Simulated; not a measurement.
# SnO: what a guessed cell relaxes into, part 2 of 2

Aim: relax a trial structure of SnO and see where it ends.

DFT PBE, scalar-relativistic, plane waves, PAW. Earlier steps stand in the parts before.

## Step 4: Full relaxation

The end of the coarse run is made exact in the group found at a tolerance of 0.06 Å and reduced to its primitive cell, now 4 atoms.

input.yaml

```yaml
crystal:
  lattice:
    - [3.8661357901, 0.0, 0.0]
    - [0.0, 3.8661357901, 0.0]
    - [0.0, 0.0, 5.1401911232]
  atoms:
    - { symbol: Sn, position: [0.5, 0.0, 0.7741454103] }
    - { symbol: Sn, position: [0.0, 0.5, 0.2258545897] }
    - { symbol: O, position: [0.0, 0.0, 0.0] }
    - { symbol: O, position: [0.5, 0.5, 0.0] }
basis:
  ecutwfc: 420
kpoints:
  mp_grid: { grid: [10, 10, 8] }
hamiltonian:
  xc: pbe
scf:
  occupations: { method: gaussian, width: 0.02 }
output:
  forces: true
  stress: true
  eigenvalues: true
  write_density: true
  write_potential: true
  elf: true
  volumetric_format: npy
relax:
  adjacent_minimum: "off"
  f_tol: 0.01
  max_steps: 80
  cell: { stress_tol: 0.05 }
```

Run with:

```sh
$ dft run input.yaml --threads 1 --pin off --max-ram 2560MiB --backend cpu --events-out ev --progress --plain --runs-dir out
```

Output:

```text
Warning: RAYON_NUM_THREADS=1 ignored (pool sized by the plan → 1); use --threads N
[... 9 set-up lines as earlier in the session ...]
Crystal: 4 atoms, lattice volume = 76.830 Å³
Basis set: ecut = 420 eV, 1529 PW (Γ), exchange–correlation on 54×54×72 points (8 copies of the dense FFT grid, shifted against one another)
Bands: 24, of which v1, the nominal top of the filled ones, is band 20 counted from 1 (19 counted from 0)
Symmetry: 16 space group operations
Space group: P4/nmm (ITA 129), of the structure as read, at distance tolerance 4.3e-5 Å
k-points: 105 of 800
[... 8 set-up lines as earlier in the session ...]
SCF iter   1: F=—  HF=-13183.404171 eV  |F-HF|=—  |Δ(HF+E_count)|=         —  Δρ=1.36e-3  dr2=1.22e-3  ethr=1.77e-3  ⟨swp⟩=6.2  Hψ=11982  notcnv=0
preconditioner: auto → Resta (q_TF=auto, 2.447 Å⁻¹)  ε∞=3.3  [insulator: Δε(μ)=0.592 eV  Ē_g=17.853 eV  σ=0.020 eV  W_gap=1.00  n_scr=20 (ndim 8)  ℏωp=26.8 eV  f_vac=0.036  D(μ)=0.00/eV (n_scr^D=0)  ε∞_Penn≈3.3]
SCF iter   2: F=—  HF=-13183.404077 eV  |F-HF|=—  |Δ(HF+E_count)|=   9.40e-5  Δρ=8.70e-4  dr2=3.91e-4  ethr=3.04e-6  ⟨swp⟩=2.1  Hψ=5797  notcnv=0
SCF iter   3: F=—  HF=-13183.404532 eV  |F-HF|=—  |Δ(HF+E_count)|=   4.55e-4  Δρ=3.91e-4  dr2=1.13e-4  ethr=9.78e-7  ⟨swp⟩=2.8  Hψ=4831  notcnv=0
SCF iter   4: F=—  HF=-13183.404574 eV  |F-HF|=—  |Δ(HF+E_count)|=   4.19e-5  Δρ=9.48e-5  dr2=1.01e-5  ethr=2.81e-7  ⟨swp⟩=2.0  Hψ=3510  notcnv=0
SCF iter   5: F=—  HF=-13183.404531 eV  |F-HF|=—  |Δ(HF+E_count)|=   4.28e-5  Δρ=6.46e-5  dr2=2.92e-6  ethr=2.51e-8  ⟨swp⟩=2.0  Hψ=4620  notcnv=0
SCF iter   6: F=—  HF=-13183.404531 eV  |F-HF|=—  |Δ(HF+E_count)|=   4.46e-7  Δρ=2.36e-5  dr2=4.31e-7  ethr=7.29e-9  ⟨swp⟩=3.0  Hψ=4668  notcnv=0
SCF iter   7: F=-13183.404531 eV  HF=-13183.404531 eV  |F-HF|=1.24e-8  |Δ(HF+E_count)|=   4.68e-8  Δρ=5.69e-6  dr2=2.36e-8  ethr=2.50e-10  ⟨swp⟩=10.3  Hψ=18403  notcnv=0
SCF 1 converged in 7 iterations: F = -13183.404531 eV  dr2 = 2.36e-8
relax step   1: F+E_penalty+E_count = -13183.40453105 eV  Δ(F+E_penalty+E_count) = +0.000e0 eV  max|allowed force component| = 1.168e-2 eV/Å  Δτ_max = 0.0000 Å  P = -0.055 GPa  Ω = 76.830 Å³  (7 SCF iters, dr2 threshold 1.00e-7 eV, accepted)
Crystal: 4 atoms, lattice volume = 76.305 Å³
[... 2 set-up lines as earlier in the session ...]
iter 1 solved again at ethr=1.02e-6 eV; its pass at ethr=3.10e-3 eV (dr2=4.09e-4 eV) is discarded
SCF iter   1: F=—  HF=-13183.406380 eV  |F-HF|=—  |Δ(HF+E_count)|=         —  Δρ=7.49e-4  dr2=4.14e-4  ethr=1.02e-6  ⟨swp⟩=3.0  Hψ=15077  notcnv=0
preconditioner: auto → Resta (q_TF=auto, 2.450 Å⁻¹)  ε∞=3.3  [insulator: Δε(μ)=0.516 eV  Ē_g=17.861 eV  σ=0.020 eV  W_gap=1.00  n_scr=18 (ndim 8)  ℏωp=26.9 eV  f_vac=0.034  D(μ)=0.00/eV (n_scr^D=0)  ε∞_Penn≈3.3]
SCF iter   2: F=—  HF=-13183.406301 eV  |F-HF|=—  |Δ(HF+E_count)|=   7.88e-5  Δρ=3.48e-4  dr2=6.95e-5  ethr=1.02e-6  ⟨swp⟩=3.0  Hψ=4630  notcnv=0
SCF iter   3: F=—  HF=-13183.406255 eV  |F-HF|=—  |Δ(HF+E_count)|=   4.61e-5  Δρ=2.01e-4  dr2=2.64e-5  ethr=1.74e-7  ⟨swp⟩=2.1  Hψ=3527  notcnv=0
SCF iter   4: F=—  HF=-13183.406253 eV  |F-HF|=—  |Δ(HF+E_count)|=   2.40e-6  Δρ=4.56e-5  dr2=1.69e-6  ethr=6.59e-8  ⟨swp⟩=2.0  Hψ=3226  notcnv=0
SCF iter   5: F=—  HF=-13183.406253 eV  |F-HF|=—  |Δ(HF+E_count)|=   4.60e-7  Δρ=1.09e-5  dr2=8.36e-8  ethr=4.21e-9  ⟨swp⟩=2.0  Hψ=3263  notcnv=0
SCF iter   6: F=-13183.406253 eV  HF=-13183.406253 eV  |F-HF|=5.08e-9  |Δ(HF+E_count)|=   6.43e-8  Δρ=2.19e-6  dr2=4.03e-9  ethr=1.87e-10  ⟨swp⟩=8.6  Hψ=15154  notcnv=0
SCF 2 converged in 6 iterations: F = -13183.406253 eV  dr2 = 4.03e-9
relax step   2: F+E_penalty+E_count = -13183.40625319 eV  Δ(F+E_penalty+E_count) = -1.722e-3 eV  max|allowed force component| = 2.927e-2 eV/Å  Δτ_max = 0.0091 Å  P = -0.046 GPa  Ω = 76.305 Å³  energy of the carried Pulay correction = +1.358e-3 eV  (6 SCF iters, dr2 threshold 7.50e-8 eV, accepted)
Crystal: 4 atoms, lattice volume = 76.160 Å³
Basis set: ecut = 420 eV, 1513 PW (Γ), exchange–correlation on 54×54×72 points (8 copies of the dense FFT grid, shifted against one another)
iter 1 solved again at ethr=5.36e-8 eV; its pass at ethr=3.10e-3 eV (dr2=2.14e-5 eV) is discarded
SCF iter   1: F=—  HF=-13183.406810 eV  |F-HF|=—  |Δ(HF+E_count)|=         —  Δρ=1.99e-4  dr2=2.34e-5  ethr=5.36e-8  ⟨swp⟩=3.0  Hψ=15099  notcnv=0
preconditioner: auto → Resta (q_TF=auto, 2.451 Å⁻¹)  ε∞=3.3  [insulator: Δε(μ)=0.523 eV  Ē_g=17.872 eV  σ=0.020 eV  W_gap=1.00  n_scr=18 (ndim 8)  ℏωp=26.9 eV  f_vac=0.033  D(μ)=0.00/eV (n_scr^D=0)  ε∞_Penn≈3.3]
SCF iter   2: F=—  HF=-13183.406769 eV  |F-HF|=—  |Δ(HF+E_count)|=   4.05e-5  Δρ=1.14e-4  dr2=7.59e-6  ethr=5.36e-8  ⟨swp⟩=1.6  Hψ=2618  notcnv=0
SCF iter   3: F=—  HF=-13183.406772 eV  |F-HF|=—  |Δ(HF+E_count)|=   2.73e-6  Δρ=8.53e-5  dr2=5.15e-6  ethr=1.90e-8  ⟨swp⟩=2.0  Hψ=3570  notcnv=0
SCF iter   4: F=-13183.406771 eV  HF=-13183.406771 eV  |F-HF|=7.05e-8  |Δ(HF+E_count)|=   8.10e-7  Δρ=1.30e-5  dr2=6.45e-8  ethr=2.39e-10  ⟨swp⟩=8.5  Hψ=18153  notcnv=0
SCF 3 converged in 4 iterations: F = -13183.406771 eV  dr2 = 6.45e-8
relax step   3: F+E_penalty+E_count = -13183.40677117 eV  Δ(F+E_penalty+E_count) = -5.180e-4 eV  max|allowed force component| = 6.074e-5 eV/Å  Δτ_max = 0.0009 Å  P = +0.013 GPa  Ω = 76.160 Å³  energy of the carried Pulay correction = +1.733e-3 eV  (4 SCF iters, dr2 threshold 9.55e-8 eV, accepted)
Initial wavefunctions: pseudopotential atomic-orbital guess (no wavefunctions were taken with the density)
iter 1 solved again at ethr=1.30e-7 eV; its pass at ethr=3.10e-3 eV (dr2=5.21e-5 eV) is discarded
SCF iter   1: F=—  HF=-13183.405254 eV  |F-HF|=—  |Δ(HF+E_count)|=         —  Δρ=6.56e-5  dr2=4.93e-7  ethr=1.30e-7  ⟨swp⟩=3.2  Hψ=18343  notcnv=0
preconditioner: auto → Resta (q_TF=auto, 2.451 Å⁻¹)  ε∞=3.3  [insulator: Δε(μ)=0.525 eV  Ē_g=17.873 eV  σ=0.020 eV  W_gap=1.00  n_scr=18 (ndim 8)  ℏωp=26.9 eV  f_vac=0.033  D(μ)=0.00/eV (n_scr^D=0)  ε∞_Penn≈3.3]
SCF iter   2: F=—  HF=-13183.405211 eV  |F-HF|=—  |Δ(HF+E_count)|=   4.28e-5  Δρ=3.27e-5  dr2=2.18e-7  ethr=1.23e-9  ⟨swp⟩=2.4  Hψ=3929  notcnv=0
SCF iter   3: F=—  HF=-13183.405212 eV  |F-HF|=—  |Δ(HF+E_count)|=   3.07e-7  Δρ=1.54e-5  dr2=3.81e-8  ethr=5.45e-10  ⟨swp⟩=2.0  Hψ=3314  notcnv=0
SCF iter   4: F=—  HF=-13183.405212 eV  |F-HF|=—  |Δ(HF+E_count)|=   8.65e-8  Δρ=1.37e-6  dr2=1.99e-9  ethr=9.53e-11  ⟨swp⟩=2.0  Hψ=3570  notcnv=0
SCF iter   5: F=—  HF=-13183.405212 eV  |F-HF|=—  |Δ(HF+E_count)|=   2.04e-9  Δρ=4.54e-7  dr2=1.57e-10  ethr=4.96e-12  ⟨swp⟩=2.0  Hψ=3351  notcnv=0
SCF iter   6: F=-13183.405212 eV  HF=-13183.405212 eV  |F-HF|=5.46e-12  |Δ(HF+E_count)|=  1.07e-10  Δρ=1.53e-7  dr2=2.04e-11  ethr=1.00e-12  ⟨swp⟩=6.8  Hψ=12379  notcnv=0
SCF 4 converged in 6 iterations: F = -13183.405212 eV  dr2 = 2.04e-11
relax step   4: F+E_penalty+E_count = -13183.40521182 eV  Δ(F+E_penalty+E_count) = +1.559e-3 eV  max|allowed force component| = 4.487e-4 eV/Å  Δτ_max = 0.0000 Å  P = -0.019 GPa  Ω = 76.160 Å³  stress off target by 6.87e-2 GPa  SCF on the basis re-selected at this cell (its energy is not comparable with the rows above)  (6 SCF iters)
basis re-selected at this cell: Δ(F+E_penalty+E_count) = +1.559e-3 eV, ΔP = -0.031 GPa vs the last step (what re-selecting the basis moved, of the pressure what is left beyond the Pulay correction that the steps carried, after the strain that the cell walked since its last selection, with what the two solves' SCF thresholds leave and, on support functions, any second-order correction that the steps lacked; it is no measure of the basis error at this ecutwfc). This SCF's stress stands 6.87e-2 GPa from its target on what of the cell is left free (relax.cell.stress_tol is 5.00e-2 GPa) and its largest allowed force component is 4.49e-4 eV/Å (relax.f_tol is 1.00e-2 eV/Å): not within both, so this SCF does not close the relaxation
Crystal: 4 atoms, lattice volume = 75.962 Å³
iter 1 solved again at ethr=1.12e-7 eV; its pass at ethr=3.10e-3 eV (dr2=4.48e-5 eV) is discarded
SCF iter   1: F=—  HF=-13183.405809 eV  |F-HF|=—  |Δ(HF+E_count)|=         —  Δρ=2.37e-4  dr2=4.65e-5  ethr=1.12e-7  ⟨swp⟩=3.0  Hψ=14991  notcnv=0
preconditioner: auto → Resta (q_TF=auto, 2.452 Å⁻¹)  ε∞=3.3  [insulator: Δε(μ)=0.506 eV  Ē_g=17.874 eV  σ=0.020 eV  W_gap=1.00  n_scr=18 (ndim 8)  ℏωp=26.9 eV  f_vac=0.033  D(μ)=0.00/eV (n_scr^D=0)  ε∞_Penn≈3.3]
SCF iter   2: F=—  HF=-13183.405765 eV  |F-HF|=—  |Δ(HF+E_count)|=   4.45e-5  Δρ=1.20e-4  dr2=9.25e-6  ethr=1.12e-7  ⟨swp⟩=3.0  Hψ=4599  notcnv=0
SCF iter   3: F=—  HF=-13183.405764 eV  |F-HF|=—  |Δ(HF+E_count)|=   6.99e-7  Δρ=7.38e-5  dr2=3.86e-6  ethr=2.31e-8  ⟨swp⟩=2.0  Hψ=3389  notcnv=0
SCF iter   4: F=—  HF=-13183.405764 eV  |F-HF|=—  |Δ(HF+E_count)|=   1.75e-7  Δρ=1.47e-5  dr2=1.74e-7  ethr=9.64e-9  ⟨swp⟩=2.0  Hψ=3228  notcnv=0
SCF iter   5: F=-13183.405764 eV  HF=-13183.405764 eV  |F-HF|=1.08e-8  |Δ(HF+E_count)|=   8.82e-8  Δρ=4.11e-6  dr2=1.00e-8  ethr=2.95e-11  ⟨swp⟩=6.9  Hψ=15837  notcnv=0
SCF 5 converged in 5 iterations: F = -13183.405764 eV  dr2 = 1.00e-8
relax step   5: F+E_penalty+E_count = -13183.40576399 eV  Δ(F+E_penalty+E_count) = -5.522e-4 eV  max|allowed force component| = 1.884e-4 eV/Å  Δτ_max = 0.0029 Å  P = +0.001 GPa  Ω = 75.962 Å³  energy of the carried Pulay correction = +5.017e-4 eV  (5 SCF iters, dr2 threshold 1.18e-8 eV, accepted)
iter 1 solved again at ethr=1.21e-7 eV; its pass at ethr=3.10e-3 eV (dr2=4.83e-5 eV) is discarded
SCF iter   1: F=—  HF=-13183.405358 eV  |F-HF|=—  |Δ(HF+E_count)|=         —  Δρ=2.06e-5  dr2=5.62e-8  ethr=1.21e-7  ⟨swp⟩=3.2  Hψ=18402  notcnv=0
preconditioner: auto → Resta (q_TF=auto, 2.452 Å⁻¹)  ε∞=3.3  [insulator: Δε(μ)=0.509 eV  Ē_g=17.876 eV  σ=0.020 eV  W_gap=1.00  n_scr=18 (ndim 8)  ℏωp=26.9 eV  f_vac=0.033  D(μ)=0.00/eV (n_scr^D=0)  ε∞_Penn≈3.3]
SCF iter   2: F=—  HF=-13183.405319 eV  |F-HF|=—  |Δ(HF+E_count)|=   3.95e-5  Δρ=1.05e-5  dr2=3.03e-8  ethr=1.41e-10  ⟨swp⟩=2.9  Hψ=4963  notcnv=0
SCF iter   3: F=—  HF=-13183.405319 eV  |F-HF|=—  |Δ(HF+E_count)|=   2.75e-8  Δρ=5.23e-6  dr2=5.88e-9  ethr=7.58e-11  ⟨swp⟩=2.0  Hψ=3351  notcnv=0
SCF iter   4: F=—  HF=-13183.405319 eV  |F-HF|=—  |Δ(HF+E_count)|=   9.75e-9  Δρ=7.87e-7  dr2=7.03e-10  ethr=1.47e-11  ⟨swp⟩=2.0  Hψ=3570  notcnv=0
SCF iter   5: F=—  HF=-13183.405319 eV  |F-HF|=—  |Δ(HF+E_count)|=  4.07e-10  Δρ=4.06e-7  dr2=1.12e-10  ethr=1.76e-12  ⟨swp⟩=2.0  Hψ=3354  notcnv=0
SCF iter   6: F=-13183.405319 eV  HF=-13183.405319 eV  |F-HF|=3.64e-12  |Δ(HF+E_count)|=  1.64e-11  Δρ=1.61e-7  dr2=2.05e-11  ethr=1.00e-12  ⟨swp⟩=6.5  Hψ=11220  notcnv=0
SCF 6 converged in 6 iterations: F = -13183.405319 eV  dr2 = 2.05e-11
relax step   6: F+E_penalty+E_count = -13183.40531879 eV  Δ(F+E_penalty+E_count) = +4.452e-4 eV  max|allowed force component| = 3.674e-4 eV/Å  Δτ_max = 0.0000 Å  P = -0.004 GPa  Ω = 75.962 Å³  stress off target by 1.36e-2 GPa  SCF on the basis re-selected at this cell (its energy is not comparable with the rows above)  (6 SCF iters)
basis re-selected at this cell: Δ(F+E_penalty+E_count) = +4.452e-4 eV, ΔP = -0.005 GPa vs the last step (what re-selecting the basis moved, of the pressure what is left beyond the Pulay correction that the steps carried, after the strain that the cell walked since its last selection, with what the two solves' SCF thresholds leave and, on support functions, any second-order correction that the steps lacked; it is no measure of the basis error at this ecutwfc). This SCF's stress stands 1.36e-2 GPa from its target on what of the cell is left free (relax.cell.stress_tol is 5.00e-2 GPa) and its largest allowed force component is 3.67e-4 eV/Å (relax.f_tol is 1.00e-2 eV/Å): within both
SCF converged after 6 iterations
Free energy (F): -13183.405319 eV
Harris-Foulkes:  -13183.405319 eV  (|F-HF|=3.64e-12)
Internal energy: -13183.405319 eV  (E = F + TS)
E sigma→0 (E₀):  -13183.405319 eV
Fermi energy:    8.968826 eV
--- Per-component energies (eV) ---
  E_band       = -223.904809
  E_kinetic    = 721.707913
  E_local      = -2904.920860  (includes V_loc(G=0)·N_el)
  E_nonlocal   = 31.770064
  E_hartree    = 1543.927040
  E_xc         = -912.421236
  E_vxc        = -379.778432  (∫ρ·V_xc dr)
  E_paw        = -8588.027749  (= ΣΔE_a)
  E_vpaw       = -780.542238  (= ΣTr[D̂ρ^β])
  E_aug_tail   = 0.004757  (compensation charges beyond the density's cutoff)
  E_ewald      = -3075.445247
  E_smearing   = -0.000000  (= −TS)
  E_closure    = -0.000000  (closes the sum)
  Σ components = -13183.405319   (vs F -13183.405319, Δ=0.00e0)
--- Forces (eV/Å), atoms counted from 1 ---
  atom   1  Sn    -0.00000000     0.00000000    -0.00036736
  atom   2  Sn     0.00000000     0.00000000     0.00036736
  atom   3  O      0.00000000     0.00000000    -0.00000000
  atom   4  O     -0.00000000     0.00000000     0.00000000
  max |Σ_I F_I| component: 5.56e-17 eV/Å
--- Stress (GPa, compression-positive) ---
        0.000208       0.000000      -0.000000
        0.000000       0.000208      -0.000000
       -0.000000      -0.000000      -0.013607
  P = ⅓ Tr σ = -0.0044 GPa (-0.044 kbar)
--- Band table (eV; the first three rows and the last of 105) ---
  k-point 0: bands = ["-13.0318", "-12.6693", "-12.6581", "-12.6581", "-12.6346", "-12.6125", "-12.5915", "-12.5753", "-12.5587", "-12.5587", "-10.9700", "-8.5940", "1.3535", "2.5159", "2.9076", "2.9076", "5.5676", "5.8427", "5.8427", "8.7146", "10.6481", "12.7877", "13.6342", "13.6342"]
  k-point 1: bands = ["-13.0305", "-12.6706", "-12.6558", "-12.6558", "-12.6336", "-12.6112", "-12.5925", "-12.5765", "-12.5613", "-12.5613", "-10.9668", "-8.5940", "1.0292", "2.9186", "2.9186", "2.9782", "5.5602", "5.8410", "5.8410", "8.5474", "10.5407", "12.8670", "13.1181", "13.1181"]
  k-point 2: bands = ["-13.0274", "-12.6737", "-12.6495", "-12.6495", "-12.6309", "-12.6078", "-12.5952", "-12.5798", "-12.5680", "-12.5680", "-10.9592", "-8.5941", "0.5752", "2.9455", "2.9455", "3.8343", "5.5430", "5.8368", "5.8368", "8.0280", "10.4313", "12.5419", "12.5419", "12.8336"]
  k-point 104: bands = ["-12.9435", "-12.9435", "-12.6437", "-12.6437", "-12.6153", "-12.6153", "-12.5759", "-12.5759", "-12.5540", "-12.5540", "-9.4216", "-9.4216", "0.1886", "0.1886", "3.6414", "3.6414", "6.3573", "6.3573", "6.4832", "6.4832", "11.3219", "11.3219", "12.4495", "12.4495"]
--- Relaxed structure (4 steps of the walk, 4 accepted, 2 SCFs on fresh bases) ---
  F+E_penalty+E_count = -13183.40531879 eV   max|allowed force component| = 3.674e-4 eV/Å   (the final SCF, on the basis selected at the relaxed cell)
  cell:  # Å, volume = 75.9617 Å³
    - [3.867872936119513, -1.0946781471618998e-35, 0.0]
    - [-1.0946781471618998e-35, 3.867872936119513, 0.0]
    - [0.0, 0.0, 5.077503751267185]
  atoms:
    - { symbol: Sn, position: [0.49999999999999994, 1.4594347405994858e-37, 0.7716521253712776] }
    - { symbol: Sn, position: [-1.3621390912261865e-36, 0.49999999999999994, 0.2283478746287223] }
    - { symbol: O, position: [2.9188694811989708e-36, -2.4323912343324754e-37, -5.2731607954810035e-21] }
    - { symbol: O, position: [0.49999999999999994, 0.49999999999999994, -5.2731607954810035e-21] }
```

Run time: 38 s. Hardware: 1 thread of Intel Xeon 6975P-C (Granite Rapids), shared host; peak memory 0.5 GiB.

Step by step:

| step | energy from step 1 (eV/cell) | largest force component (eV/Å) | pressure (GPa) | volume (Å³) |
| --- | --- | --- | --- | --- |
| 1 | 0.0000 | 0.0117 | -0.06 | 76.83 |
| 2 | -0.0017 | 0.0293 | -0.05 | 76.30 |
| 3 | -0.0022 | 0.0001 | 0.01 | 76.16 |
| 4 | -0.0007 | 0.0004 | -0.02 | 76.16 |
| 5 | -0.0012 | 0.0002 | 0.00 | 75.96 |
| 6 | -0.0008 | 0.0004 | 0.00 | 75.96 |

Step 1 is the start. Steps 4, 6 each repeat the geometry before them on a plane-wave basis chosen anew, so the energy can jump there without any move.

|  | before | after | change |
| --- | --- | --- | --- |
| a (Å) | 3.866 | 3.868 | 0.0 % |
| b (Å) | 3.866 | 3.868 | 0.0 % |
| c (Å) | 5.140 | 5.078 | -1.2 % |
| volume (Å³/atom) | 19.21 | 18.99 | -1.1 % |
| shortest distance (Å) | 2.255 | 2.255 | 0.0 % |
| space group (0.01 Å) | P4/nmm | P4/nmm | same |

The run keeps the 16 symmetry operations of the start, so it could not have lowered the symmetry.

Density in a lattice plane of the grid's cell (edges 3.87 and 5.08 Å, at 0.000 of the third edge), which holds Sn and O.

Values in e/Å³, 12 rows by 10 columns:
```
 4.12  2.28  0.66  0.44  1.07  1.80  1.07  0.44  0.66  2.28
 0.65  0.49  0.37  1.01  5.29 10.39  5.29  1.01  0.37  0.49
 0.13  0.14  0.27  1.32  7.44 14.99  7.44  1.32  0.27  0.14
 0.05  0.07  0.19  0.68  2.64  4.75  2.64  0.68  0.19  0.07
 0.03  0.05  0.11  0.26  0.52  0.70  0.52  0.26  0.11  0.05
 0.03  0.04  0.06  0.11  0.16  0.19  0.16  0.11  0.06  0.04
 0.03  0.03  0.04  0.05  0.06  0.06  0.06  0.05  0.04  0.03
 0.05  0.05  0.04  0.03  0.03  0.02  0.03  0.03  0.04  0.05
 0.13  0.10  0.06  0.03  0.02  0.02  0.02  0.03  0.06  0.10
 0.65  0.43  0.17  0.06  0.03  0.02  0.03  0.06  0.17  0.43
 4.12  2.17  0.50  0.13  0.06  0.05  0.06  0.13  0.50  2.17
 7.66  4.62  0.88  0.24  0.18  0.20  0.18  0.24  0.88  4.62
```
Columns run along the first of these edges and rows up along the second, over one cell in 10 and 12 even steps from the bottom left corner. Atoms in the plane (fractional): Sn at (0.50, 0.77), O at (0.00, 1.00).

ELF in the same plane.

Ten even steps from '0' (0.00) to '9' (0.81):
```
689973222322237998
999842222222224899
997522210001222579
654223200000232245
222233200000233222
011344310001344311
002455532223555420
002466655555666420
001367776667776310
001247899999874210
000123689998632100
000001245654210000
000000011111000000
000000000000000000
221100000000000112
654321000000012345
998642000000024689
999863100000136899
689974211111247998
259984211111248995
```
Columns run along the first of these edges and rows up along the second, over one cell in 18 and 20 even steps from the bottom left corner. Atoms in the plane (fractional): Sn at (0.50, 0.77), O at (0.00, 1.00).

Both are smooth fields of the valence electrons: close to the nuclei they are not physical.

Maxima of ELF outside the ion cores: 0.83 in the shell around O, 0.6 Å from O; 0.79 beside Sn, off the lines to its neighbours, 1.6 Å from Sn.

## Step 5: The same system, input altered

input.yaml: that of step 4 with these lines changed.

```diff
@@ -16,12 +16,10 @@
   xc: pbe
+  hubbard: { sites: [{ species: Sn, l: p, u_eff: -5.0 }] }
 scf:
   occupations: { method: gaussian, width: 0.02 }
+  max_iter: 75
 output:
   forces: true
+  eigenvalues: true
   stress: true
-  eigenvalues: true
-  write_density: true
-  write_potential: true
-  elf: true
-  volumetric_format: npy
 relax:
```

Run with:

```sh
$ dft run input.yaml --threads 1 --pin off --max-ram 2560MiB --backend cpu --events-out ev --progress --plain --runs-dir out
```

Output, shortened:

```text
Warning: RAYON_NUM_THREADS=1 ignored (pool sized by the plan → 1); use --threads N
[...]
Sn: projections on atomic orbitals take those of the free atom [Kr] 4d10 5s2 5p2, of charge +0.00 (hamiltonian.pseudopotentials.projection_atoms); the dataset's partial waves leave at most 5.0e-6 of an orbital's norm unspanned inside its sphere
[...]
  cell:  # Å, volume = 67.4926 Å³
    - [3.800634168896657, 7.224875771268538e-34, 0.0]
    - [1.0727845842186617e-33, 3.800634168896657, 0.0]
    - [0.0, 0.0, 4.672440274548188]
  atoms:
    - { symbol: Sn, position: [0.5000000000000001, 0.0, 0.7462656029748724] }
    - { symbol: Sn, position: [-3.891825974931962e-36, 0.5000000000000001, 0.2537343970251276] }
    - { symbol: O, position: [7.005286754877532e-36, -7.721336384202043e-85, 1.6874114545539156e-19] }
    - { symbol: O, position: [0.5000000000000001, 0.5000000000000001, 1.6874114545539156e-19] }
```

Wall time 59 s (1 thread of Intel Xeon 6975P-C (Granite Rapids), shared host); peak memory 0.6 GiB.

## Step 6: Can this result be trusted?

The run converged and reported no error. Convergence says nothing about whether the input makes sense.

In the input, hamiltonian.hubbard.sites is [{species: Sn, l: p, u_eff: -5.0}]. A U of this value distorts the shell's occupations and the levels near the Fermi energy.

The way back: delete hamiltonian.hubbard.sites.

```csv
run,ending,energy change,pressure (GPa),gap (eV),force (eV/Å),cycles,time
step 4,converged,0,0.0,0.51,0.00,-,38 s
altered,converged,-1.50 eV/atom (U changed: no physical gain or loss),0.0,0.00,0.00,-,59 s
```

Changing the Hubbard U moves the energy by -1.50 eV/atom, and the gap on the mesh closes (it was 0.51 eV) and the final volume goes from 75.96 to 67.49 Å³. The U term adds an energy of its own, so the shift says nothing about which run is better.

## Step 7: Outcome

What follows sums up all 2 parts. Changes of volume or cell count from the first structure of part 1.

| quantity | value |
| --- | --- |
| symmetry at the end (tolerance 0.02 Å) | space group P4/nmm (No. 129) |
| conventional cell | a = 3.868 Å, b = 3.868 Å, c = 5.078 Å, α = 90.00°, β = 90.00°, γ = 90.00° |
| volume | 18.99 Å³/atom |
| energy over the elements (uncorrected; H, N, O, F and Cl as molecules), grey Sn | -1.26 eV/atom |
| gap on the mesh | 0.51 eV |

**Reading.** The symmetry goes from space group Cmc2_1 (No. 36) to space group P4/nmm (No. 129), and the volume per atom shrinks by 4.5 % from the first guess. A negative formation energy is needed for stability but isn't enough; other structures and compounds were not set against it here. No finished test with a distortion of lower symmetry is shown, so the end may be a saddle point. Where a structure here is layered, its layers are held mostly by dispersion, which this level lacks, so their spacing and the stiffness across them are unreliable there.

Spin-orbit coupling is left out, though the cell holds Sn; it can move the gap.
